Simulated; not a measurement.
# Tetramethyltin (C₄H₁₂Sn): a spread of methods and bases, part 2 of 2

Gaussian basis; the settings change from run to run. The steps go on from the part before.

## Step 6: wB97M-V/def2-SVP

Options: unrestricted orbitals, atoms shaken by 0.03 Å, finite nuclei, high accuracy.

File in.yaml:

```yaml
crystal:
  periodic: [false, false, false]
  atoms:
    - {symbol: C, position_ang: [-0.421683, 0.827974, -1.915719]}
    - {symbol: Sn, position_ang: [-0.013360, -0.055367, -0.047758]}
    - {symbol: C, position_ang: [2.030672, 0.236462, 0.415175]}
    - {symbol: C, position_ang: [-0.455003, -2.123129, 0.046064]}
    - {symbol: C, position_ang: [-1.186631, 0.972516, 1.521305]}
    - {symbol: H, position_ang: [-0.238936, 1.921584, -1.925729]}
    - {symbol: H, position_ang: [0.161491, 0.381150, -2.671680]}
    - {symbol: H, position_ang: [-1.510981, 0.679972, -2.177280]}
    - {symbol: H, position_ang: [2.316602, -0.226055, 1.489072]}
    - {symbol: H, position_ang: [2.348402, 1.326731, 0.464201]}
    - {symbol: H, position_ang: [2.723311, -0.189510, -0.335998]}
    - {symbol: H, position_ang: [-0.201036, -2.524466, 0.944962]}
    - {symbol: H, position_ang: [0.103767, -2.667587, -0.735332]}
    - {symbol: H, position_ang: [-1.468867, -2.259266, -0.205510]}
    - {symbol: H, position_ang: [-2.271126, 0.818434, 1.334486]}
    - {symbol: H, position_ang: [-0.929608, 0.556697, 2.512726]}
    - {symbol: H, position_ang: [-0.915783, 2.003310, 1.516930]}
basis:
  gaussian: {orbitals: def2-SVP, nuclear_model: gaussian}
magnetization: {spin_polarized: true, initial_magnetization: 0}
hamiltonian: {xc: {name: wB97M-V}}
accuracy: high
output: {forces: true}
```

Command:

```sh
> dft run in.yaml --threads 2 --pin off --events-out ev --progress --plain --max-ram 32768MiB --backend cpu
```

Output:

```text
Functional definition: wB97M-V
  name "wB97M-V"
  cite "Mardirossian & Head-Gordon, J. Chem. Phys. 144, 214110 (2016) doi:10.1063/1.4952647"
  cite "Becke, J. Chem. Phys. 107, 8554 (1997) doi:10.1063/1.475007"
  cite "Vydrov & Van Voorhis, J. Chem. Phys. 133, 244103 (2010) doi:10.1063/1.3521275"
  # Of w^i u^j: cxij and so on, Table III.
  parameter omega = 0.3/bohr
  parameter cx = 0.15
  parameter cx01 = 1.007
  parameter cx10 = 0.259
  parameter css00 = 0.443
  parameter css04 = -1.437
  parameter css10 = -4.535
  parameter css20 = -3.390
  parameter css43 = 4.278
  parameter cos00 = 1.000
  parameter cos10 = 1.358
  parameter cos20 = 2.924
  parameter cos21 = -8.812
  parameter cos60 = -1.390
  parameter cos61 = 9.142
  parameter b = 6.0
  parameter c = 0.01
  gx(w, u) = 1 - cx + cx01*u + cx10*w
  gss(w, u) = css00 + css04*u^4 + css10*w + css20*w^2 + css43*w^4*u^3
  gos(w, u) = cos00 + cos10*w + (cos20 + cos21*u)*w^2 + (cos60 + cos61*u)*w^6
  exchange = spin_sum(e_x_unif_sr(omega)*gx(b97_w, b97_u_x)) + cx*exact_x_sr(omega) + exact_x_lr(omega)
  correlation = spin_sum(e_c_pw_mod_same_spin*gss(b97_w, b97_u_same))
      + integral(e_c_pw_mod_opposite_spin*gos(b97_w_opposite, b97_u_opposite)) + vv10(b, c)
3604 factors; integrals over basis functions are off by at most 2.6e-8 eV
581 factors; integrals over basis functions are off by at most 2.4e-9 eV
mean field evaluation 1: about -10159.0970 eV, gradient 4.0e1 eV
mean field evaluation 2: about -10162.7832 eV, gradient 2.9e1 eV
mean field evaluation 4: about -10166.8475 eV, gradient 4.4e-1 eV
mean field evaluation 8: about -10167.0096 eV, gradient 9.3e-3 eV
mean field evaluation 16: about -10167.0096 eV, gradient 8.0e-6 eV
mean field -10167.00959594 eV, -373.6307112040 hartree, gradient 3.5e-8 eV, S^2 0.000000; 0 other end points of the search recorded, 0 dependent functions left out
the calculation of the forces begins
reference -10167.00960171 eV, -373.6307114162 hartree; 29, 29 occupied and 113, 113 virtual orbitals, 3604 factors
Total energy: -10167.00960171 eV, -373.6307114162 hartree
Atom 0 at    -0.421683     0.827974    -1.915719 Å, force    -2.063647     1.009944     0.383166 eV/Å
Atom 1 at    -0.013360    -0.055367    -0.047758 Å, force    -0.380324     0.654994     1.252680 eV/Å
Atom 2 at     2.030672     0.236462     0.415175 Å, force     1.886104     0.254854     2.185104 eV/Å
Atom 3 at    -0.455003    -2.123129     0.046064 Å, force     0.841078     1.085294    -3.363308 eV/Å
Atom 4 at    -1.186631     0.972516     1.521305 Å, force    -0.039028    -1.774558    -0.437468 eV/Å
Atom 5 at    -0.238936     1.921584    -1.925729 Å, force     0.025031    -0.338194     0.120647 eV/Å
Atom 6 at     0.161491     0.381150    -2.671680 Å, force     0.932617    -0.696641    -1.289641 eV/Å
Atom 7 at    -1.510981     0.679972    -2.177280 Å, force     0.890276     0.105512     0.151930 eV/Å
Atom 8 at     2.316602    -0.226055     1.489072 Å, force    -0.618596     0.901540    -2.346625 eV/Å
Atom 9 at     2.348402     1.326731     0.464201 Å, force    -0.573276    -0.927740     0.056098 eV/Å
Atom 10 at     2.723311    -0.189510    -0.335998 Å, force    -0.224827    -0.211824     0.190524 eV/Å
Atom 11 at    -0.201036    -2.524466     0.944962 Å, force     0.630347    -1.327390     3.145651 eV/Å
Atom 12 at     0.103767    -2.667587    -0.735332 Å, force     0.088153     0.105556     0.100432 eV/Å
Atom 13 at    -1.468867    -2.259266    -0.205510 Å, force    -1.758510    -0.341209    -0.050866 eV/Å
Atom 14 at    -2.271126     0.818434     1.334486 Å, force     0.393886     0.250256     0.126597 eV/Å
Atom 15 at    -0.929608     0.556697     2.512726 Å, force    -0.087819     0.010910    -0.195754 eV/Å
Atom 16 at    -0.915783     2.003310     1.516930 Å, force     0.058537     1.238695    -0.029168 eV/Å
Dipole moment:    -0.002259    -0.048071    -0.098443 e Å
```

Run time: 2 min. Hardware: 2 threads of AMD EPYC 7R13, shared host; peak memory 2.2 GiB.

Largest force 3.633 eV/Å, dipole 0.53 D, ⟨S²⟩ 0.000.

## Step 7: RPBE/def2-TZVPP

Options: multiplicity 3, restricted open-shell orbitals, D3(BJ) with three-body dispersion, the search for lower states set to full.

File in.yaml:

```yaml
crystal:
  periodic: [false, false, false]
  atoms:
    - {symbol: C, position_ang: [-0.453061, 0.846715, -1.918616]}
    - {symbol: Sn, position_ang: [-0.001111, -0.000038, 0.002351]}
    - {symbol: C, position_ang: [2.083055, 0.281501, 0.436338]}
    - {symbol: C, position_ang: [-0.450954, -2.099710, -0.017171]}
    - {symbol: C, position_ang: [-1.183524, 0.971370, 1.508880]}
    - {symbol: H, position_ang: [-0.235739, 1.915972, -1.923012]}
    - {symbol: H, position_ang: [0.145243, 0.367579, -2.695160]}
    - {symbol: H, position_ang: [-1.508478, 0.705909, -2.157002]}
    - {symbol: H, position_ang: [2.328420, -0.141647, 1.411686]}
    - {symbol: H, position_ang: [2.328544, 1.344596, 0.447345]}
    - {symbol: H, position_ang: [2.698117, -0.209095, -0.319686]}
    - {symbol: H, position_ang: [-0.220854, -2.546491, 0.951332]}
    - {symbol: H, position_ang: [0.138229, -2.607318, -0.782517]}
    - {symbol: H, position_ang: [-1.508996, -2.259456, -0.230690]}
    - {symbol: H, position_ang: [-2.246521, 0.837811, 1.302102]}
    - {symbol: H, position_ang: [-0.965604, 0.551477, 2.492119]}
    - {symbol: H, position_ang: [-0.965866, 2.040323, 1.531802]}
basis:
  gaussian: {orbitals: def2-TZVPP}
magnetization: {spin_polarized: false, initial_magnetization: 2}
hamiltonian: {xc: {name: RPBE}, dispersion: d3bjatm}
scf: {lower_state_search: full}
output: {forces: true}
```

Command:

```sh
> dft run in.yaml --threads 2 --pin off --events-out ev --progress --plain --max-ram 32768MiB --backend cuda --devices 0, --max-vram 18GiB
```

Output:

```text
Functional definition: RPBE
  name "RPBE"
  cite "Hammer, Hansen & Nørskov, Phys. Rev. B 59, 7413 (1999) doi:10.1103/PhysRevB.59.7413"
  cite "Perdew, Burke & Ernzerhof, Phys. Rev. Lett. 77, 3865 (1996) doi:10.1103/PhysRevLett.77.3865"
  parameter kappa = 0.804
  parameter beta = 0.06672455060314922
  exchange = rpbe_x(kappa = kappa, mu = beta*pi^2/3)
  correlation = pbe_c(beta = beta)
1816 factors; their error is unknown
mean field evaluation 1: about -10143.4687 eV, gradient 1.1e2 eV
mean field evaluation 2: about -10096.0327 eV, gradient 1.5e2 eV
mean field evaluation 4: about -10166.8763 eV, gradient 4.5e1 eV
mean field evaluation 8: about -10171.9565 eV, gradient 1.6e1 eV
mean field evaluation 16: about -10173.0011 eV, gradient 4.6e0 eV
mean field evaluation 32: about -9915.7633 eV, gradient 2.1e2 eV
mean field evaluation 64: about -10172.9161 eV, gradient 2.3e0 eV
mean field evaluation 96: about -10172.3962 eV, gradient 1.3e-1 eV
mean field evaluation 128: about -10145.7377 eV, gradient 1.1e2 eV
mean field evaluation 160: about -10169.8701 eV, gradient 1.6e1 eV
mean field evaluation 192: about -9923.5678 eV, gradient 2.1e2 eV
mean field evaluation 224: about -9904.6005 eV, gradient 2.2e2 eV
mean field evaluation 256: about -10101.5288 eV, gradient 1.5e2 eV
mean field evaluation 288: about -10172.5973 eV, gradient 1.1e1 eV
mean field evaluation 320: about -10172.3707 eV, gradient 1.3e1 eV
mean field -10173.08511123 eV, -373.8539822729 hartree, gradient 1.3e-5 eV, S^2 2.000000; 17 other end points of the search recorded, 0 dependent functions left out
the calculation of the forces begins
reference -10173.08516934 eV, -373.8539844083 hartree; 30, 28 occupied and 312, 314 virtual orbitals, 1816 factors
Total energy: -10175.08969794 eV, -373.9276494757 hartree
Atom 0 at    -0.453061     0.846715    -1.918616 Å, force    -1.058167     0.512031    -1.534246 eV/Å
Atom 1 at    -0.001111    -0.000038     0.002351 Å, force     0.000013     0.000014    -0.000036 eV/Å
Atom 2 at     2.083055     0.281501     0.436338 Å, force     1.658709    -0.095469     0.986927 eV/Å
Atom 3 at    -0.450954    -2.099710    -0.017171 Å, force     0.092904    -1.852829    -0.542356 eV/Å
Atom 4 at    -1.183524     0.971370     1.508880 Å, force    -0.692850     1.436694     1.090808 eV/Å
Atom 5 at    -0.235739     1.915972    -1.923012 Å, force     0.155158     0.426212     0.480394 eV/Å
Atom 6 at     0.145243     0.367579    -2.695160 Å, force     0.392895    -0.535420     0.003684 eV/Å
Atom 7 at    -1.508478     0.705909    -2.157002 Å, force    -0.366355    -0.065418    -0.049025 eV/Å
Atom 8 at     2.328420    -0.141647     1.411686 Å, force     0.048754    -0.155438     0.338197 eV/Å
Atom 9 at     2.328544     1.344596     0.447345 Å, force    -0.375578     0.546249    -0.016737 eV/Å
Atom 10 at     2.698117    -0.209095    -0.319686 Å, force    -0.145209    -0.417877    -0.492023 eV/Å
Atom 11 at    -0.220854    -2.546491     0.951332 Å, force     0.315804     0.228565     0.533658 eV/Å
Atom 12 at     0.138229    -2.607318    -0.782517 Å, force     0.217628    -0.141418    -0.271202 eV/Å
Atom 13 at    -1.508996    -2.259456    -0.230690 Å, force    -0.483460     0.409134    -0.199241 eV/Å
Atom 14 at    -2.246521     0.837811     1.302102 Å, force    -0.327064    -0.239290    -0.523738 eV/Å
Atom 15 at    -0.965604     0.551477     2.492119 Å, force     0.467758    -0.417279     0.214501 eV/Å
Atom 16 at    -0.965866     2.040323     1.531802 Å, force     0.099062     0.361540    -0.019567 eV/Å
Dipole moment:    -0.000011     0.000021     0.000030 e Å
```

It took 38 s on 1 × H100 (card shared with other runs) with 2 threads of AMD EPYC 7R13, shared host; peak host memory 1 GiB.

Largest force 1.933 eV/Å, dipole 0.00 D.

## Step 8: BHLYP/def2-mTZVPP

Options: D3(BJ) with three-body dispersion, relativity set to none.

Changes to in.yaml since step 7:

```diff
@@ -21,6 +21,4 @@
 basis:
-  gaussian: {orbitals: def2-TZVPP}
-magnetization: {spin_polarized: false, initial_magnetization: 2}
-hamiltonian: {xc: {name: RPBE}, dispersion: d3bjatm}
-scf: {lower_state_search: full}
+  gaussian: {orbitals: def2-mTZVPP}
+hamiltonian: {xc: {name: BHLYP}, dispersion: d3bjatm, pseudopotentials: {relativity: none}}
 output: {forces: true}
```

Command:

```sh
> dft run in.yaml --threads 2 --pin off --events-out ev --progress --plain --max-ram 32768MiB --backend cpu
```

Output:

```text
Functional definition: BHLYP
  name "BHLYP"
  cite "Becke, J. Chem. Phys. 98, 1372 (1993) doi:10.1063/1.464304"
  cite "Becke, Phys. Rev. A 38, 3098 (1988) doi:10.1103/PhysRevA.38.3098"
  cite "Lee, Yang & Parr, Phys. Rev. B 37, 785 (1988) doi:10.1103/PhysRevB.37.785"
  parameter a = 0.5
  exchange = (1 - a)*b88_x + a*exact_x
  correlation = lyp_c
1734 factors; integrals over basis functions are off by at most 4.6e-4 eV
mean field evaluation 1: about -10162.0536 eV, gradient 6.7e1 eV
mean field evaluation 2: about -10164.7455 eV, gradient 5.6e1 eV
mean field evaluation 4: about -10172.1010 eV, gradient 1.0e0 eV
mean field evaluation 8: about -10172.0947 eV, gradient 3.8e-3 eV
mean field -10172.09468388 eV, -373.8175847390 hartree, gradient 5.5e-5 eV, S^2 0.000000; 0 other end points of the search recorded, 0 dependent functions left out
the calculation of the forces begins
reference -10172.09490505 eV, -373.8175928668 hartree; 29, 29 occupied and 143, 143 virtual orbitals, 1734 factors
Total energy: -10172.61742608 eV, -373.8367951608 hartree
Atom 0 at    -0.453061     0.846715    -1.918616 Å, force    -0.058325     0.109177    -0.247728 eV/Å
Atom 1 at    -0.001111    -0.000038     0.002351 Å, force    -0.000011     0.000007     0.000021 eV/Å
Atom 2 at     2.083055     0.281501     0.436338 Å, force     0.268782     0.036316     0.055982 eV/Å
Atom 3 at    -0.450954    -2.099710    -0.017171 Å, force    -0.058037    -0.270768    -0.002521 eV/Å
Atom 4 at    -1.183524     0.971370     1.508880 Å, force    -0.152476     0.125277     0.194279 eV/Å
Atom 5 at    -0.235739     1.915972    -1.923012 Å, force    -0.059550    -0.248134    -0.027574 eV/Å
Atom 6 at     0.145243     0.367579    -2.695160 Å, force    -0.152727     0.129335     0.160714 eV/Å
Atom 7 at    -1.508478     0.705909    -2.157002 Å, force     0.250598     0.047057     0.029634 eV/Å
Atom 8 at     2.328420    -0.141647     1.411686 Å, force    -0.028762     0.107330    -0.231398 eV/Å
Atom 9 at     2.328544     1.344596     0.447345 Å, force    -0.028877    -0.255013     0.003818 eV/Å
Atom 10 at     2.698117    -0.209095    -0.319686 Å, force    -0.118956     0.123858     0.190753 eV/Å
Atom 11 at    -0.220854    -2.546491     0.951332 Å, force    -0.062927     0.077725    -0.236376 eV/Å
Atom 12 at     0.138229    -2.607318    -0.782517 Å, force    -0.150222     0.092524     0.186407 eV/Å
Atom 13 at    -1.508996    -2.259456    -0.230690 Å, force     0.251327     0.007655     0.051636 eV/Å
Atom 14 at    -2.246521     0.837811     1.302102 Å, force     0.241571     0.047022     0.072846 eV/Å
Atom 15 at    -0.965604     0.551477     2.492119 Å, force    -0.070710     0.116811    -0.217348 eV/Å
Atom 16 at    -0.965866     2.040323     1.531802 Å, force    -0.070698    -0.246178     0.016852 eV/Å
Dipole moment:     0.000005    -0.000005    -0.000006 e Å
```

It took 7 s on 2 threads of AMD EPYC 7R13, shared host.

Largest force 0.277 eV/Å, dipole 0.00 D.

## Step 9: The runs in one table

```
               level  charge  multiplicity  geometry  functions  energy (eV)   time
B2GP-PLYP/def2-TZVPD       0             1    shaken        312   -10164.264   10 s
wB97M-V/ANO-RCC-VTZP       0             1   relaxed        356  -172404.132   26 s
     wPBEh/def2-SVPD       0             3    shaken        208   -10154.638   42 s
  wPBEh/ANO-RCC-VTZP       0             1    shaken        356  -172394.913   20 s
    wB97M-V/def2-SVP       0             1    shaken        142   -10167.010  2 min
     RPBE/def2-TZVPP       0             3   relaxed        342   -10175.090   38 s
   BHLYP/def2-mTZVPP       0             1   relaxed        172   -10172.617    7 s
```

## Step 10: Results

What follows sums up all 2 parts.

```
                                         quantity                    value
                                             runs                        7
                                         quickest   BHLYP/def2-mTZVPP, 7 s
                                          slowest  wB97M-V/def2-SVP, 2 min
spread of total energies, same state and geometry              162231.5 eV
                  dipole, same state and geometry           0.00 to 0.00 D
```

**Reading.** wB97M-V/def2-SVP took 17 times as long as BHLYP/def2-mTZVPP. The jobs differ in tasks and options as well as level. The totals spread over 162232 eV; they can't be compared across methods or bases. Some of these runs are scalar-relativistic and others not, which shifts the totals of all-electron atoms past neon by eV; core potentials, where a basis has them, take the core out of the total altogether. At the PBE0-D4/def2-TZVP geometry and in the same state, runs without warnings or point charges leave forces up to 0.28 eV/Å (BHLYP/def2-mTZVPP), against 14.9 eV/Å where the atoms were moved.
